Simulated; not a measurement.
# BFGeH₄: inputs that go wrong

Aim: try 3 inputs for BFGeH₄ as typed, read how each ends, and find what has to change.

Method: the settings change from run to run; program: unnamed code, Gaussian basis.

## Step 1: The relaxed structure

An earlier PBE0-D4 in a triple-zeta def2 set relaxation fixed the geometry.

SMILES `[BH2][GeH2][F]`, 7 atoms, charge 0, spin multiplicity 1.

Atoms are counted from 1 here; the program's logs count them from 0.

Bond lengths: B1–Ge2 2.052 Å, B1–H4 1.192 Å, B1–H5 1.194 Å, Ge2–F3 1.751 Å, Ge2–H6 1.541 Å, Ge2–H7 1.541 Å. Angles: Ge2–B1–H4 121.6°, Ge2–B1–H5 119.1°, H4–B1–H5 119.3°, B1–Ge2–F3 110.0°, B1–Ge2–H6 113.4°, B1–Ge2–H7 113.4°, F3–Ge2–H6 105.0°, F3–Ge2–H7 105.0°, H6–Ge2–H7 109.3°.

## Step 2: Try 1

in.yaml

```yaml
crystal:
  periodic: [false, false, false]
  atoms:
    - {symbol: B, position_ang: [-0.933561, 0.380949, -0.604741]}
    - {symbol: Ge, position_ang: [0.577751, -0.145174, 0.394954]}
    - {symbol: F, position_ang: [0.885478, -1.676127, 0.776672]}
    - {symbol: H, position_ang: [-1.705601, -0.705410, -1.182796]}
    - {symbol: H, position_ang: [-1.361718, 1.478332, -1.131502]}
    - {symbol: H, position_ang: [0.607225, 0.641669, 1.933197]}
    - {symbol: H, position_ang: [1.906777, 0.296309, -0.384172]}
basis:
  gaussian: {orbitals: def2-TZVPP, point_charges: [{charge: 1.00, position_ang: [5.769, -0.828, -0.127]}]}
total_charge: 1
magnetization: {spin_polarized: true, initial_magnetization: 1}
hamiltonian: {xc: {name: revPBE}, dispersion: d4}
relax: {f_tol: 0.0001, max_steps: 3}
```

Started as:

```bash
$ dft run in.yaml --threads 2 --pin off --events-out ev --progress --plain --max-ram 4352MiB
```

What it wrote:

```text
Functional definition: revPBE
  name "revPBE"
  cite "Zhang & Yang, Phys. Rev. Lett. 80, 890 (1998) doi:10.1103/PhysRevLett.80.890"
  cite "Perdew, Burke & Ernzerhof, Phys. Rev. Lett. 77, 3865 (1996) doi:10.1103/PhysRevLett.77.3865"
  parameter kappa = 1.245
  parameter beta = 0.06672455060314922
  exchange = pbe_x(kappa = kappa, mu = beta*pi^2/3)
  correlation = pbe_c(beta = beta)
919 factors; their error is unknown
mean field evaluation 1: about -59946.9792 eV, gradient 6.1e1 eV
mean field evaluation 2: about -59718.5661 eV, gradient 1.8e2 eV
mean field evaluation 4: about -59944.4488 eV, gradient 4.0e1 eV
mean field evaluation 8: about -59957.9189 eV, gradient 2.1e0 eV
mean field evaluation 16: about -59957.9498 eV, gradient 5.2e-2 eV
mean field evaluation 32: about -59957.0832 eV, gradient 4.0e0 eV
mean field -59957.94982247 eV, -2203.4140150178 hartree, gradient 3.3e-5 eV, S^2 0.757958; 2 other end points of the search recorded, 0 dependent functions left out
the calculation of the forces begins
reference -59957.94987084 eV, -2203.4140167952 hartree; 25, 24 occupied and 141, 142 virtual orbitals, 919 factors
relax step   1: F+E_penalty+E_count = -59958.20134013 eV  Δ(F+E_penalty+E_count) = +0.000e0 eV  max|allowed force component| = 4.974e0 eV/Å  Δτ_max = 0.0000 Å  (77 SCF iters, accepted)
these checks for a lower state are left out or cut short: starts, cluster_reference, orbital_swaps, neighbouring_geometries, increment
919 factors; their error is unknown
mean field -59959.18410999 eV, -2203.4593742474 hartree, gradient 1.6e-5 eV, S^2 0.753755; 0 other end points of the search recorded, 0 dependent functions left out
the calculation of the forces begins
reference -59959.18415748 eV, -2203.4593759928 hartree; 25, 24 occupied and 141, 142 virtual orbitals, 919 factors
relax step   2: F+E_penalty+E_count = -59959.41014283 eV  Δ(F+E_penalty+E_count) = -1.209e0 eV  max|allowed force component| = 3.009e0 eV/Å  Δτ_max = 0.1965 Å  (42 SCF iters, accepted)
these checks for a lower state are left out or cut short: starts, cluster_reference, orbital_swaps, neighbouring_geometries, increment
919 factors; their error is unknown
mean field -59959.84655218 eV, -2203.4837185488 hartree, gradient 1.8e-5 eV, S^2 0.752452; 0 other end points of the search recorded, 0 dependent functions left out
the calculation of the forces begins
reference -59959.84659998 eV, -2203.4837203056 hartree; 25, 24 occupied and 141, 142 virtual orbitals, 919 factors
relax step   3: F+E_penalty+E_count = -59960.06937921 eV  Δ(F+E_penalty+E_count) = -6.592e-1 eV  max|allowed force component| = 2.231e0 eV/Å  Δτ_max = 0.1947 Å  (38 SCF iters, accepted)
Error: geometry relaxation did not converge after 3 steps: max|allowed force component| = 2.23e0 eV/Å (threshold 1.0e-4). Raise `relax.max_steps` over both its present limit and 3, loosen `relax.f_tol`, or start from a geometry closer to equilibrium. Where this run's directory can be resumed (`checkpoint.write`), a resume goes on for up to `relax.max_steps` more
```

Run time: 12 s. Hardware: 2 threads of Arm Neoverse V1, shared host.

Diagnosis: It stopped unconverged. The relaxation is allowed too few steps for its threshold. The start was also shaken off the relaxed geometry, so there is far to go. It also asks for charge 1 and multiplicity 2, another species or state than the molecule above. To mend it, raise relax.max_steps, and remove the point charge, and set charge and spin to those of the species named.

## Step 3: Try 2

in.yaml

```yaml
crystal:
  periodic: [false, false, false]
  atoms:
    - {symbol: B, position_ang: [-0.983242, 0.233917, -0.747354]}
    - {symbol: Ge, position_ang: [0.647462, -0.089788, 0.455115]}
    - {symbol: F, position_ang: [0.756791, -1.787222, 0.871424]}
    - {symbol: H, position_ang: [-1.705845, -0.655847, -1.073253]}
    - {symbol: H, position_ang: [-1.211676, 1.342359, -1.128946]}
    - {symbol: H, position_ang: [0.569202, 0.648055, 1.805838]}
    - {symbol: H, position_ang: [1.988507, 0.240526, -0.228624]}
basis:
  gaussian: {orbitals: cc-pVTZ}
magnetization: {spin_polarized: true, initial_magnetization: 1}
hamiltonian: {xc: {name: B3LYP5}}
scf: {lower_state_search: light}
output: {forces: true}
```

The command is unchanged.

What it wrote:

```text
Error: a molecule whose nuclei and cores have a total charge of 50 cannot have a net charge of 0 together with 1 unpaired electrons
```

Run time: 0.05 s. Hardware: 2 threads of Arm Neoverse V1, shared host.

**Diagnosis.** Refused before any calculation. The number of unpaired electrons doesn't fit the electron count. Cure: make charge and initial_magnetization agree: an even electron count takes an even number of unpaired electrons.

## Step 4: Try 3

in.yaml

```yaml
crystal:
  periodic: [true, true, true]
  atoms:
    - {symbol: B, position_ang: [-0.983242, 0.233917, -0.747354]}
    - {symbol: Ge, position_ang: [0.647462, -0.089788, 0.455115]}
    - {symbol: F, position_ang: [0.756791, -1.787222, 0.871424]}
    - {symbol: H, position_ang: [-1.705845, -0.655847, -1.073253]}
    - {symbol: H, position_ang: [-1.211676, 1.342359, -1.128946]}
    - {symbol: H, position_ang: [0.569202, 0.648055, 1.805838]}
    - {symbol: H, position_ang: [1.988507, 0.240526, -0.228624]}
basis:
  gaussian: {orbitals: STO-3G, fitting: {mean_field: def2-universal-jkfit}}
magnetization: {spin_polarized: true, initial_magnetization: 0}
hamiltonian: {xc: {name: B3LYP5}}
```

Launched as before.

What it wrote:

```text
Error: YAML parse error: error: line 2 column 3: crystal: missing field `lattice` (a structure is typed as `lattice` and `atoms`, a molecule's as `atoms` in Å alone, or read from a run's directory, `checkpoint`)
 --> <input>:2:3
  |
1 | crystal:
2 |   periodic: [true, true, true]
  |   ^ crystal: missing field `lattice` (a structure is typed as `lattice` and `atoms`, a molecule's as `atoms` in Å alone, or read from a run's directory, `checkpoint`)
3 |   atoms:
4 |     - {symbol: B, position_ang: [-0.983242, 0.233917, -0.747354]}
  |
```

Wall time 0.05 s (2 threads of Arm Neoverse V1, shared host).

Diagnosis: Refused before any calculation. The molecule is marked periodic without a cell. To mend it, set periodic to false, or give a lattice.

## Step 5: Summary

```csv
try,level,ended,cause,time
1,revPBE/def2-TZVPP,not converged,the relaxation is allowed too few steps for its threshold,12 s
2,B3LYP5/cc-pVTZ,refused,the number of unpaired electrons doesn't fit the electron count,0.05 s
3,B3LYP5/STO-3G,refused,the molecule is marked periodic without a cell,0.05 s
```

**Reading.** 1 not converged, 2 refused. A refusal costs next to no computing time.
